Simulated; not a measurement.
**Cs3Bi (100): surface energy and levels**

The task, for Cs3Bi: relax the bulk, then compute energy, relaxation and work function or band edges of the (100) face.

Computed with an electronic-structure code (DFT PBEsol, scalar-relativistic, plane waves, PAW, unless a step's input says otherwise).

2 further runs of the same task are left out: 2 that didn't finish.

## Step 1: The structure to begin with

Symmetry: Fm-3m, No. 225, cubic system. The conventional cell has a = 9.393 Å, b = 9.393 Å, c = 9.393 Å, α = 90.00°, β = 90.00°, γ = 90.00°. Bi (site symmetry m-3m) is surrounded by 8 Cs at 4.07 Å. Cs (site symmetry -43m) is surrounded by 4 Bi at 4.07 Å and 4 Cs at 4.07 Å. Around Cs (site symmetry m-3m) lie 8 Cs at 4.07 Å.

Structure file:

```
Bi Cs
1.0
     0.00000    4.69659    4.69659
     4.69659    0.00000    4.69659
     4.69659    4.69659    0.00000
Bi Cs
1 3
Cartesian
  0.0000 0.0000 0.0000
  2.3483 2.3483 2.3483
  7.0449 7.0449 7.0449
  4.6966 4.6966 4.6966
```

The structure comes from the Materials Project (structure only).

## Step 2: Probe: one point at the start

File input.yaml:

```yaml
crystal:
  lattice:
    - [0.0, 4.6965940315, 4.6965940315]
    - [4.6965940315, 0.0, 4.6965940315]
    - [4.6965940315, 4.6965940315, 0.0]
  atoms:
    - { symbol: Bi, position: [0.0, 0.0, 0.0] }
    - { symbol: Cs, position: [0.25, 0.25, 0.25] }
    - { symbol: Cs, position: [0.75, 0.75, 0.75] }
    - { symbol: Cs, position: [0.5, 0.5, 0.5] }
basis:
  ecutwfc: 420
kpoints:
  mp_grid: { grid: [4, 4, 4] }
hamiltonian:
  xc: pbesol
scf:
  occupations: { method: gaussian, width: 0.1 }
output:
  forces: true
  stress: true
  eigenvalues: true
```

Run with:

```bash
dft run input.yaml --threads 4 --pin off --max-ram 10240MiB --backend cpu --events-out ev --progress --plain --runs-dir out
```

Standard output, shortened:

```text
[...]
SCF converged after 6 iterations
Free energy (F): -29000.841441 eV
[...]
E sigma→0 (E₀):  -29000.840810 eV
Entropy (-TS):   -0.001261 eV (-0.315 meV/atom)
Fermi energy:    5.987537 eV
[...]
--- Forces (eV/Å), atoms counted from 1 ---
  atom   1  Bi    -0.00000000     0.00000000     0.00000000
  atom   2  Cs     0.00000000     0.00000000    -0.00000000
  atom   3  Cs    -0.00000000     0.00000000     0.00000000
  atom   4  Cs     0.00000000    -0.00000000     0.00000000
[...]
--- Stress (GPa, compression-positive) ---
       -0.599743      -0.000000      -0.000000
       -0.000000      -0.599743       0.000000
        0.000000       0.000000      -0.599743
  P = ⅓ Tr σ = -0.5997 GPa (-5.997 kbar)
--- Band table (eV; the first three rows and the last of 8) ---
  k-point 0: bands = ["-17.6024", "-16.7416", "-16.7079", "-15.0887", "-15.0887", "-15.0887", "-15.0827", "-15.0827", "-4.5050", "-4.5050", "-4.5050", "-3.7255", "-3.7255", "-3.7255", "-3.3771", "-3.3771", "-3.3771", "-3.0827", "5.4745", "5.4745", "5.4745", "6.0622", "7.0171", "7.0171", [...]
[...]
```

Wall time 1.9 s (4 threads of Intel Xeon Platinum 8559C (Emerald Rapids), shared host); peak memory 0.59 GiB.

The probe gives pressure -0.6 GPa, largest force 0.00 eV/Å, gap on this mesh 0.21 eV. The gap decides the next run's mesh: 8×8×8 points and a smearing of 0.01 eV.

## Step 3: Full relaxation

Changes to input.yaml since step 2:

```diff
@@ -13,3 +13,3 @@
 kpoints:
-  mp_grid: { grid: [4, 4, 4] }
+  mp_grid: { grid: [8, 8, 8] }
 hamiltonian:
@@ -17,3 +17,3 @@
 scf:
-  occupations: { method: gaussian, width: 0.1 }
+  occupations: { method: gaussian, width: 0.01 }
 output:
@@ -22 +22,10 @@
   eigenvalues: true
+  write_density: true
+  write_potential: true
+  elf: true
+  volumetric_format: npy
+relax:
+  adjacent_minimum: "off"
+  f_tol: 0.005
+  max_steps: 80
+  cell: { stress_tol: 0.05 }
```

Run with:

```bash
dft run input.yaml --threads 4 --pin off --max-ram 10240MiB --backend cpu --events-out ev --progress --plain --runs-dir out
```

Standard output:

```text
Warning: RAYON_NUM_THREADS=4 ignored (pool sized by the plan → 4); use --threads N
Engine: dft, x86_64-unknown-linux-gnu
Pseudopotentials: kind: paw
Pseudopotential: Bi, paw, valence charge 15, recommended cutoff 420 eV (normal), Bi.paw
Pseudopotential: Cs, paw, valence charge 9, recommended cutoff 420 eV (normal), Cs.paw
Functional definition: PBEsol
  exchange = pbesol_x
  correlation = pbesol_c
Crystal: 4 atoms, lattice volume = 207.195 Å³
Basis set: ecut = 420 eV, 4015 PW (Γ), exchange–correlation on 90×90×90 points (8 copies of the dense FFT grid, shifted against one another)
Bands: 26, of which v1, the nominal top of the filled ones, is band 21 counted from 1 (20 counted from 0)
Symmetry: 48 space group operations
Space group: Fm-3m (ITA 225), of the structure as read, at distance tolerance 5.9e-5 Å
k-points: 29 of 512
Non-local potential: Bi, projectors of the file, l = 0: 2, l = 1: 2, l = 2: 2, l = 3: 2
Non-local potential: Cs, projectors of the file, l = 0: 3, l = 1: 2, l = 2: 2, l = 3: 2
PAW form: soft (Blöchl's): semilocal exchange-correlation on the pseudo side does not see the compensation charge
PAW frozen core: Bi, regenerated for the run's functional, and the local potential with it (the file was generated under x = pbe(κ = 0.804, μ = 0.2195149727645171), c = pbe(β = 0.06672455060314922))
PAW frozen core: Cs, regenerated for the run's functional, and the local potential with it (the file was generated under x = pbe(κ = 0.804, μ = 0.2195149727645171), c = pbe(β = 0.06672455060314922))
PAW one-centre angular grid: Bi, 590 points (default); XC on 64 Gauss nodes
PAW one-centre angular grid: Cs, 194 points (default); XC on 64 Gauss nodes
Initial density: superposition of atomic densities (neutral atoms: chi_scale 0, normalization atom), corrected by the library's trained network
Initial wavefunctions: pseudopotential atomic-orbital guess
Functional: x = pbesol(κ = 0.804, μ = 0.12345679012345678), c = pbesol(β = 0.046)
SCF iter   1: F=—  HF=-29000.845304 eV  |F-HF|=—  |Δ(HF+E_count)|=         —  Δρ=1.33e-3  dr2=1.03e-2  ethr=1.77e-3  ⟨swp⟩=9.7  Hψ=4025  notcnv=0
preconditioner: auto → Resta (q_TF=auto, 2.091 Å⁻¹)  ε∞=2.8  [insulator: Δε(μ)=0.255 eV  Ē_g=9.689 eV  σ=0.010 eV  W_gap=1.00  n_scr=26 (ndim 8)  ℏωp=13.2 eV  f_vac=0.000  D(μ)=0.00/eV (n_scr^D=0)  ε∞_Penn≈2.8]
SCF iter   2: F=—  HF=-29000.845386 eV  |F-HF|=—  |Δ(HF+E_count)|=   8.24e-5  Δρ=6.80e-4  dr2=8.99e-4  ethr=2.45e-5  ⟨swp⟩=3.2  Hψ=1806  notcnv=0  defer=29
SCF iter   3: F=—  HF=-29000.845303 eV  |F-HF|=—  |Δ(HF+E_count)|=   8.37e-5  Δρ=3.26e-4  dr2=2.10e-4  ethr=2.14e-6  ⟨swp⟩=2.0  Hψ=1284  notcnv=0  defer=29
SCF iter   4: F=—  HF=-29000.845376 eV  |F-HF|=—  |Δ(HF+E_count)|=   7.36e-5  Δρ=8.52e-5  dr2=1.64e-5  ethr=4.99e-7  ⟨swp⟩=3.0  Hψ=1268  notcnv=0  defer=29
SCF iter   5: F=—  HF=-29000.845325 eV  |F-HF|=—  |Δ(HF+E_count)|=   5.15e-5  Δρ=1.54e-5  dr2=8.54e-7  ethr=3.90e-8  ⟨swp⟩=2.6  Hψ=1205  notcnv=0  defer=29
SCF iter   6: F=-29000.845326 eV  HF=-29000.845326 eV  |F-HF|=1.36e-9  |Δ(HF+E_count)|=   7.16e-7  Δρ=2.09e-6  dr2=2.25e-8  ethr=2.38e-10  ⟨swp⟩=15.3  Hψ=6582  notcnv=0
SCF 1 converged in 6 iterations: F = -29000.845326 eV  dr2 = 2.25e-8
relax step   1: F+E_penalty+E_count = -29000.84532553 eV  Δ(F+E_penalty+E_count) = +0.000e0 eV  max|allowed force component| = 9.830e-18 eV/Å  Δτ_max = 0.0000 Å  P = -0.603 GPa  Ω = 207.195 Å³  (6 SCF iters, dr2 threshold 1.00e-7 eV, accepted)
Crystal: 4 atoms, lattice volume = 203.327 Å³
Basis set: ecut = 420 eV, 3943 PW (Γ), exchange–correlation on 90×90×90 points (8 copies of the dense FFT grid, shifted against one another)
Initial density: handed on by an earlier stage of this run
Initial wavefunctions: those handed on with the density
iter 1 solved again at ethr=1.28e-6 eV; its pass at ethr=3.10e-3 eV (dr2=5.37e-4 eV) is discarded
SCF iter   1: F=—  HF=-29000.858539 eV  |F-HF|=—  |Δ(HF+E_count)|=         —  Δρ=4.13e-4  dr2=8.08e-4  ethr=1.28e-6  ⟨swp⟩=3.0  Hψ=5174  notcnv=0
preconditioner: auto → Resta (q_TF=auto, 2.098 Å⁻¹)  ε∞=2.9  [insulator: Δε(μ)=0.252 eV  Ē_g=9.692 eV  σ=0.010 eV  W_gap=1.00  n_scr=26 (ndim 8)  ℏωp=13.3 eV  f_vac=0.000  D(μ)=0.00/eV (n_scr^D=0)  ε∞_Penn≈2.9]
SCF iter   2: F=—  HF=-29000.858309 eV  |F-HF|=—  |Δ(HF+E_count)|=   2.30e-4  Δρ=1.66e-4  dr2=6.72e-5  ethr=1.28e-6  ⟨swp⟩=2.0  Hψ=1276  notcnv=0
SCF iter   3: F=—  HF=-29000.858233 eV  |F-HF|=—  |Δ(HF+E_count)|=   7.59e-5  Δρ=6.17e-5  dr2=9.80e-6  ethr=1.60e-7  ⟨swp⟩=3.0  Hψ=1165  notcnv=0
SCF iter   4: F=-29000.858232 eV  HF=-29000.858231 eV  |F-HF|=9.46e-8  |Δ(HF+E_count)|=   1.29e-6  Δρ=8.86e-6  dr2=2.08e-7  ethr=9.52e-10  ⟨swp⟩=10.1  Hψ=6879  notcnv=0
SCF 2 converged in 4 iterations: F = -29000.858232 eV  dr2 = 2.08e-7
relax step   2: F+E_penalty+E_count = -29000.85823157 eV  Δ(F+E_penalty+E_count) = -1.291e-2 eV  max|allowed force component| = 5.840e-17 eV/Å  Δτ_max = 0.0000 Å  P = -0.456 GPa  Ω = 203.327 Å³  energy of the carried Pulay correction = +9.666e-5 eV  (4 SCF iters, dr2 threshold 4.00e-7 eV, accepted)
Crystal: 4 atoms, lattice volume = 192.195 Å³
Basis set: ecut = 420 eV, 3719 PW (Γ), exchange–correlation on 90×90×90 points (8 copies of the dense FFT grid, shifted against one another)
iter 1 solved again at ethr=1.09e-5 eV; its pass at ethr=3.10e-3 eV (dr2=4.56e-3 eV) is discarded
SCF iter   1: F=—  HF=-29000.875006 eV  |F-HF|=—  |Δ(HF+E_count)|=         —  Δρ=1.26e-3  dr2=6.65e-3  ethr=1.09e-5  ⟨swp⟩=2.9  Hψ=4999  notcnv=0
eigensolver tolerance schedule calibrated: the retry pair's looser diagonalisation under-reported the residual by θ = 0.31 (0.13/decade); ethr = c·dr2/N_el runs at the constant in force after the calibration composes with the one it found (an armed cap, an earlier calibration), c = 6.1e-2
preconditioner: auto → Resta (q_TF=auto, 2.117 Å⁻¹)  ε∞=3.0  [insulator: Δε(μ)=0.388 eV  Ē_g=9.723 eV  σ=0.010 eV  W_gap=1.00  n_scr=26 (ndim 8)  ℏωp=13.7 eV  f_vac=0.000  D(μ)=0.00/eV (n_scr^D=0)  ε∞_Penn≈3.0]
SCF iter   2: F=—  HF=-29000.873073 eV  |F-HF|=—  |Δ(HF+E_count)|=   1.93e-3  Δρ=5.26e-4  dr2=6.47e-4  ethr=9.69e-6  ⟨swp⟩=2.8  Hψ=1456  notcnv=0
SCF iter   3: F=—  HF=-29000.872846 eV  |F-HF|=—  |Δ(HF+E_count)|=   2.27e-4  Δρ=1.82e-4  dr2=7.92e-5  ethr=9.43e-7  ⟨swp⟩=2.6  Hψ=1292  notcnv=0
SCF iter   4: F=—  HF=-29000.872835 eV  |F-HF|=—  |Δ(HF+E_count)|=   1.14e-5  Δρ=2.80e-5  dr2=1.79e-6  ethr=1.15e-7  ⟨swp⟩=2.1  Hψ=1225  notcnv=0
SCF iter   5: F=-29000.872836 eV  HF=-29000.872836 eV  |F-HF|=3.19e-8  |Δ(HF+E_count)|=   8.97e-7  Δρ=4.74e-6  dr2=5.26e-8  ethr=5.83e-10  ⟨swp⟩=11.9  Hψ=6501  notcnv=0
SCF 3 converged in 5 iterations: F = -29000.872836 eV  dr2 = 5.26e-8
relax step   3: F+E_penalty+E_count = -29000.87283569 eV  Δ(F+E_penalty+E_count) = -1.460e-2 eV  max|allowed force component| = 4.221e-17 eV/Å  Δτ_max = 0.0000 Å  P = +0.072 GPa  Ω = 192.195 Å³  energy of the carried Pulay correction = +3.853e-4 eV  (5 SCF iters, dr2 threshold 4.00e-7 eV, accepted)
Crystal: 4 atoms, lattice volume = 193.649 Å³
Basis set: ecut = 420 eV, 3767 PW (Γ), exchange–correlation on 90×90×90 points (8 copies of the dense FFT grid, shifted against one another)
iter 1 solved again at ethr=9.33e-8 eV; its pass at ethr=3.10e-3 eV (dr2=3.92e-5 eV) is discarded
SCF iter   1: F=—  HF=-29000.873201 eV  |F-HF|=—  |Δ(HF+E_count)|=         —  Δρ=1.73e-4  dr2=1.28e-4  ethr=9.33e-8  ⟨swp⟩=3.2  Hψ=4896  notcnv=0
eigensolver tolerance schedule calibrated: the retry pair's looser diagonalisation under-reported the residual by θ = 0.69 (0.15/decade); ethr = c·dr2/N_el runs at the constant in force after the calibration composes with the one it found (an armed cap, an earlier calibration), c = 4.3e-2
preconditioner: auto → Resta (q_TF=auto, 2.115 Å⁻¹)  ε∞=3.0  [insulator: Δε(μ)=0.397 eV  Ē_g=9.737 eV  σ=0.010 eV  W_gap=1.00  n_scr=26 (ndim 8)  ℏωp=13.6 eV  f_vac=0.000  D(μ)=0.00/eV (n_scr^D=0)  ε∞_Penn≈3.0]
SCF iter   2: F=—  HF=-29000.873163 eV  |F-HF|=—  |Δ(HF+E_count)|=   3.71e-5  Δρ=7.20e-5  dr2=1.21e-5  ethr=9.33e-8  ⟨swp⟩=2.3  Hψ=1290  notcnv=0
SCF iter   3: F=—  HF=-29000.873093 eV  |F-HF|=—  |Δ(HF+E_count)|=   7.08e-5  Δρ=2.46e-5  dr2=1.42e-6  ethr=1.23e-8  ⟨swp⟩=3.0  Hψ=1695  notcnv=0
SCF iter   4: F=—  HF=-29000.873092 eV  |F-HF|=—  |Δ(HF+E_count)|=   2.77e-7  Δρ=3.68e-6  dr2=3.26e-8  ethr=1.44e-9  ⟨swp⟩=2.0  Hψ=1333  notcnv=0
SCF iter   5: F=-29000.873092 eV  HF=-29000.873092 eV  |F-HF|=5.49e-10  |Δ(HF+E_count)|=   1.32e-8  Δρ=6.00e-7  dr2=7.75e-10  ethr=1.33e-11  ⟨swp⟩=8.2  Hψ=4650  notcnv=0
SCF 4 converged in 5 iterations: F = -29000.873092 eV  dr2 = 7.75e-10
relax step   4: F+E_penalty+E_count = -29000.87309239 eV  Δ(F+E_penalty+E_count) = -2.567e-4 eV  max|allowed force component| = 4.626e-17 eV/Å  Δτ_max = 0.0000 Å  P = -0.007 GPa  Ω = 193.649 Å³  energy of the carried Pulay correction = +3.466e-4 eV  (5 SCF iters, dr2 threshold 1.31e-8 eV, accepted)
Initial wavefunctions: pseudopotential atomic-orbital guess (no wavefunctions were taken with the density)
iter 1 solved again at ethr=3.86e-6 eV; its pass at ethr=3.10e-3 eV (dr2=1.62e-3 eV) is discarded
SCF iter   1: F=—  HF=-29000.872641 eV  |F-HF|=—  |Δ(HF+E_count)|=         —  Δρ=2.59e-5  dr2=2.23e-7  ethr=3.86e-6  ⟨swp⟩=3.1  Hψ=5825  notcnv=0
eigensolver tolerance schedule: the retry pair's looser diagonalisation over-reported the residual by 7282.76 of it (diagonalisation noise at an unbounded share of the residual, at the tolerance the schedule requests for it); recorded, not acted on — ethr = c·dr2/N_el stays at c = 1.0e-1
preconditioner: auto → Resta (q_TF=auto, 2.115 Å⁻¹)  ε∞=3.0  [insulator: Δε(μ)=0.393 eV  Ē_g=9.735 eV  σ=0.010 eV  W_gap=1.00  n_scr=26 (ndim 8)  ℏωp=13.6 eV  f_vac=0.000  D(μ)=0.00/eV (n_scr^D=0)  ε∞_Penn≈3.0]
SCF iter   2: F=—  HF=-29000.872705 eV  |F-HF|=—  |Δ(HF+E_count)|=   6.38e-5  Δρ=2.50e-5  dr2=3.44e-7  ethr=5.31e-10  ⟨swp⟩=4.2  Hψ=2292  notcnv=0
SCF iter   3: F=—  HF=-29000.872705 eV  |F-HF|=—  |Δ(HF+E_count)|=   8.90e-8  Δρ=1.21e-5  dr2=6.53e-8  ethr=5.31e-10  ⟨swp⟩=2.0  Hψ=1189  notcnv=0
SCF iter   4: F=—  HF=-29000.872705 eV  |F-HF|=—  |Δ(HF+E_count)|=   5.81e-9  Δρ=3.85e-6  dr2=1.52e-8  ethr=1.55e-10  ⟨swp⟩=2.0  Hψ=1276  notcnv=0
SCF iter   5: F=—  HF=-29000.872705 eV  |F-HF|=—  |Δ(HF+E_count)|=   4.55e-9  Δρ=2.62e-6  dr2=6.43e-9  ethr=3.62e-11  ⟨swp⟩=1.0  Hψ=754  notcnv=0
SCF iter   6: F=—  HF=-29000.872705 eV  |F-HF|=—  |Δ(HF+E_count)|=   2.91e-9  Δρ=1.02e-6  dr2=9.33e-10  ethr=1.53e-11  ⟨swp⟩=2.0  Hψ=1189  notcnv=0
SCF iter   7: F=—  HF=-29000.872705 eV  |F-HF|=—  |Δ(HF+E_count)|=  4.26e-10  Δρ=4.32e-7  dr2=1.65e-10  ethr=2.22e-12  ⟨swp⟩=2.0  Hψ=1189  notcnv=0
SCF iter   8: F=-29000.872705 eV  HF=-29000.872705 eV  |F-HF|=1.46e-11  |Δ(HF+E_count)|=  7.28e-11  Δρ=1.51e-7  dr2=2.09e-11  ethr=1.00e-12  ⟨swp⟩=5.1  Hψ=3678  notcnv=0
SCF 5 converged in 8 iterations: F = -29000.872705 eV  dr2 = 2.09e-11
relax step   5: F+E_penalty+E_count = -29000.87270491 eV  Δ(F+E_penalty+E_count) = +3.875e-4 eV  max|allowed force component| = 5.089e-17 eV/Å  Δτ_max = 0.0000 Å  P = -0.006 GPa  Ω = 193.649 Å³  stress off target by 5.96e-3 GPa  SCF on the basis re-selected at this cell (its energy is not comparable with the rows above)  (8 SCF iters)
basis re-selected at this cell: Δ(F+E_penalty+E_count) = +3.875e-4 eV, ΔP = +0.001 GPa vs the last step (what re-selecting the basis moved, of the pressure what is left beyond the Pulay correction that the steps carried, after the strain that the cell walked since its last selection, with what the two solves' SCF thresholds leave and, on support functions, any second-order correction that the steps lacked; it is no measure of the basis error at this ecutwfc). This SCF's stress stands 5.96e-3 GPa from its target on what of the cell is left free (relax.cell.stress_tol is 5.00e-2 GPa) and its largest allowed force component is 5.09e-17 eV/Å (relax.f_tol is 5.00e-3 eV/Å): within both
SCF converged after 8 iterations
Free energy (F): -29000.872705 eV
Harris-Foulkes:  -29000.872705 eV  (|F-HF|=1.46e-11)
Internal energy: -29000.872705 eV  (E = F + TS)
E sigma→0 (E₀):  -29000.872705 eV
Fermi energy:    6.639516 eV
--- Per-component energies (eV) ---
  E_band       = -270.893595
  E_kinetic    = 732.026000
  E_local      = -2546.566814  (includes V_loc(G=0)·N_el)
  E_nonlocal   = 653.826401
  E_hartree    = 883.275312
  E_xc         = -668.420796
  E_vxc        = -523.065116  (∫ρ·V_xc dr)
  E_paw        = -25461.118453  (= ΣΔE_a)
  E_vpaw       = -353.664354  (= ΣTr[D̂ρ^β])
  E_aug_tail   = -0.000471  (compensation charges beyond the density's cutoff)
  E_ewald      = -2594.416116
  E_core_change = 0.522232  (= ΣΔE_core)
  E_smearing   = -0.000000  (= −TS)
  E_closure    = -0.000000  (closes the sum)
  Σ components = -29000.872705   (vs F -29000.872705, Δ=0.00e0)
--- Forces (eV/Å), atoms counted from 1 ---
  atom   1  Bi    -0.00000000     0.00000000     0.00000000
  atom   2  Cs     0.00000000     0.00000000     0.00000000
  atom   3  Cs    -0.00000000    -0.00000000    -0.00000000
  atom   4  Cs     0.00000000    -0.00000000     0.00000000
  max |Σ_I F_I| component: 9.25e-18 eV/Å
--- Stress (GPa, compression-positive) ---
       -0.005955       0.000000      -0.000000
       -0.000000      -0.005955       0.000000
       -0.000000       0.000000      -0.005955
  P = ⅓ Tr σ = -0.0060 GPa (-0.060 kbar)
--- Band table (eV; the first three rows and the last of 29) ---
  k-point 0: bands = ["-16.9713", "-16.1037", "-16.0633", "-14.4791", "-14.4791", "-14.4791", "-14.4720", "-14.4720", "-3.9099", "-3.9099", "-3.9099", "-3.1367", "-3.1367", "-3.1367", "-2.7045", "-2.7045", "-2.7045", "-2.5355", "6.0016", "6.0016", "6.0016", "6.8360", "7.5109", "7.5109", "9.6220", "9.6220"]
  k-point 1: bands = ["-16.9690", "-16.1041", "-16.0659", "-14.4791", "-14.4791", "-14.4788", "-14.4719", "-14.4719", "-3.9246", "-3.9230", "-3.9230", "-3.1174", "-3.1174", "-3.1019", "-2.8704", "-2.7102", "-2.7102", "-2.3738", "5.7588", "5.9741", "5.9741", "7.3274", "7.6997", "7.6997", "9.3835", "9.5504"]
  k-point 2: bands = ["-16.9632", "-16.1041", "-16.0732", "-14.4790", "-14.4790", "-14.4782", "-14.4719", "-14.4719", "-3.9596", "-3.9523", "-3.9523", "-3.1390", "-3.0727", "-3.0727", "-2.9065", "-2.7240", "-2.7240", "-2.2332", "5.5816", "5.9369", "5.9369", "8.1580", "8.1837", "8.1837", "8.8678", "9.3979"]
  k-point 28: bands = ["-16.9497", "-16.0971", "-16.0971", "-14.4789", "-14.4779", "-14.4779", "-14.4719", "-14.4719", "-4.1806", "-3.9538", "-3.9538", "-3.2159", "-3.1168", "-2.8095", "-2.8095", "-2.7813", "-2.7723", "-2.0597", "5.8733", "5.8733", "6.2370", "8.0248", "8.5052", "8.5052", "8.8554", "9.2573"]
--- Relaxed structure (4 steps of the walk, 4 accepted, 1 SCFs on fresh bases) ---
  F+E_penalty+E_count = -29000.87270491 eV   max|allowed force component| = 5.089e-17 eV/Å   (the final SCF, on the basis selected at the relaxed cell)
  cell:  # Å, volume = 193.6492 Å³
    - [4.745065205634018e-34, 4.591929746575236, 4.591929746575236]
    - [4.591929746575236, 3.503068272615718e-34, 4.591929746575236]
    - [4.591929746575236, 4.591929746575236, 3.6622986486437047e-34]
  atoms:
    - { symbol: Bi, position: [-2.717778296041543e-34, 1.3188432988649534e-34, 6.735177883353244e-34] }
    - { symbol: Cs, position: [0.25, 0.25, 0.25] }
    - { symbol: Cs, position: [0.75, 0.75, 0.75] }
    - { symbol: Cs, position: [0.5, 0.5, 0.5] }
```

It took 8.1 s on 4 threads of Intel Xeon Platinum 8559C (Emerald Rapids), shared host; peak memory 0.68 GiB.

Relaxation path:

| step | E - E(step 1) (eV/cell) | largest force component (eV/Å) | pressure (GPa) | volume (Å³) |
| --- | --- | --- | --- | --- |
| 1 | 0.0000 | 0.0000 | -0.60 | 207.19 |
| 2 | -0.0129 | 0.0000 | -0.46 | 203.33 |
| 3 | -0.0275 | 0.0000 | 0.07 | 192.19 |
| 4 | -0.0278 | 0.0000 | -0.01 | 193.65 |
| 5 | -0.0274 | 0.0000 | -0.01 | 193.65 |

Step 1 is the start. Step 5 repeats the geometry before it on a plane-wave basis chosen anew for that cell, so its energy need not be comparable with the rows above.

Lengths and angles in the start's conventional setting:

|  | before | after | change |
| --- | --- | --- | --- |
| a (Å) | 9.393 | 9.184 | -2.2 % |
| b (Å) | 9.393 | 9.184 | -2.2 % |
| c (Å) | 9.393 | 9.184 | -2.2 % |
| volume (Å³/atom) | 51.80 | 48.41 | -6.5 % |
| shortest distance (Å) | 4.067 | 3.977 | -2.2 % |
| space group (0.01 Å) | Fm-3m | Fm-3m | same |

Forces and stress were held to the start's 48 operations: a distortion of lower symmetry was not tested.

Axes a, b and c in the maps are those of this run's conventional cell (a, b, c = 9.184, 9.184, 9.184 Å).

Density in a lattice plane of the grid's cell (edges 9.18 and 9.18 Å, at 0.000 of the third edge), which holds Bi and Cs.

Ten even steps from ' ' (0.01 e/Å³) to '@' (8.20 e/Å³):
```
**==..              ....  ....              ..==
..                      ..                      
                                                
                                                
                                                
                                                
                                                
..                      ..                      
  ....              ..==**==..              ....
    ..              ::##@@##::              ..  
  ....              ..==**==..              ....
..                      ..                      
                                                
                                                
                                                
                                                
                                                
..                      ..                      
**==..              ....  ....              ..==
@@##::              ..      ..              ::##
```
Columns run along the first of these edges and rows up along the second, over one cell in 24 and 20 even steps from the bottom left corner. Atoms in the plane (fractional): Bi at (0.00, 0.00), Bi at (0.50, 0.50), Cs at (0.00, 0.50), Cs at (0.50, 0.00).

ELF in the same plane.

Values, 12 rows by 12 columns:
```
0.39 0.44 0.60 0.24 0.16 0.87 0.84 0.87 0.16 0.24 0.60 0.44
0.60 0.60 0.36 0.06 0.02 0.16 0.37 0.16 0.02 0.06 0.36 0.60
0.29 0.24 0.06 0.02 0.06 0.24 0.29 0.24 0.06 0.02 0.06 0.24
0.37 0.16 0.02 0.06 0.36 0.60 0.60 0.60 0.36 0.06 0.02 0.16
0.84 0.87 0.16 0.24 0.60 0.44 0.39 0.44 0.60 0.24 0.16 0.87
0.02 0.84 0.37 0.29 0.60 0.39 0.41 0.39 0.60 0.29 0.37 0.84
0.84 0.87 0.16 0.24 0.60 0.44 0.39 0.44 0.60 0.24 0.16 0.87
0.37 0.16 0.02 0.06 0.36 0.60 0.60 0.60 0.36 0.06 0.02 0.16
0.29 0.24 0.06 0.02 0.06 0.24 0.29 0.24 0.06 0.02 0.06 0.24
0.60 0.60 0.36 0.06 0.02 0.16 0.37 0.16 0.02 0.06 0.36 0.60
0.39 0.44 0.60 0.24 0.16 0.87 0.84 0.87 0.16 0.24 0.60 0.44
0.41 0.39 0.60 0.29 0.37 0.84 0.02 0.84 0.37 0.29 0.60 0.39
```
Columns run along the first of these edges and rows up along the second, over one cell in 12 and 12 even steps from the bottom left corner. Atoms in the plane (fractional): Bi at (0.00, 0.00), Bi at (0.50, 0.50), Cs at (0.00, 0.50), Cs at (0.50, 0.00).

Both are smooth fields of the valence electrons: close to the nuclei they are not physical.

Maxima of ELF outside the ion cores: 0.63 between the atoms, 1.8 Å from Bi.

(Part 1 of 3 ends here.)
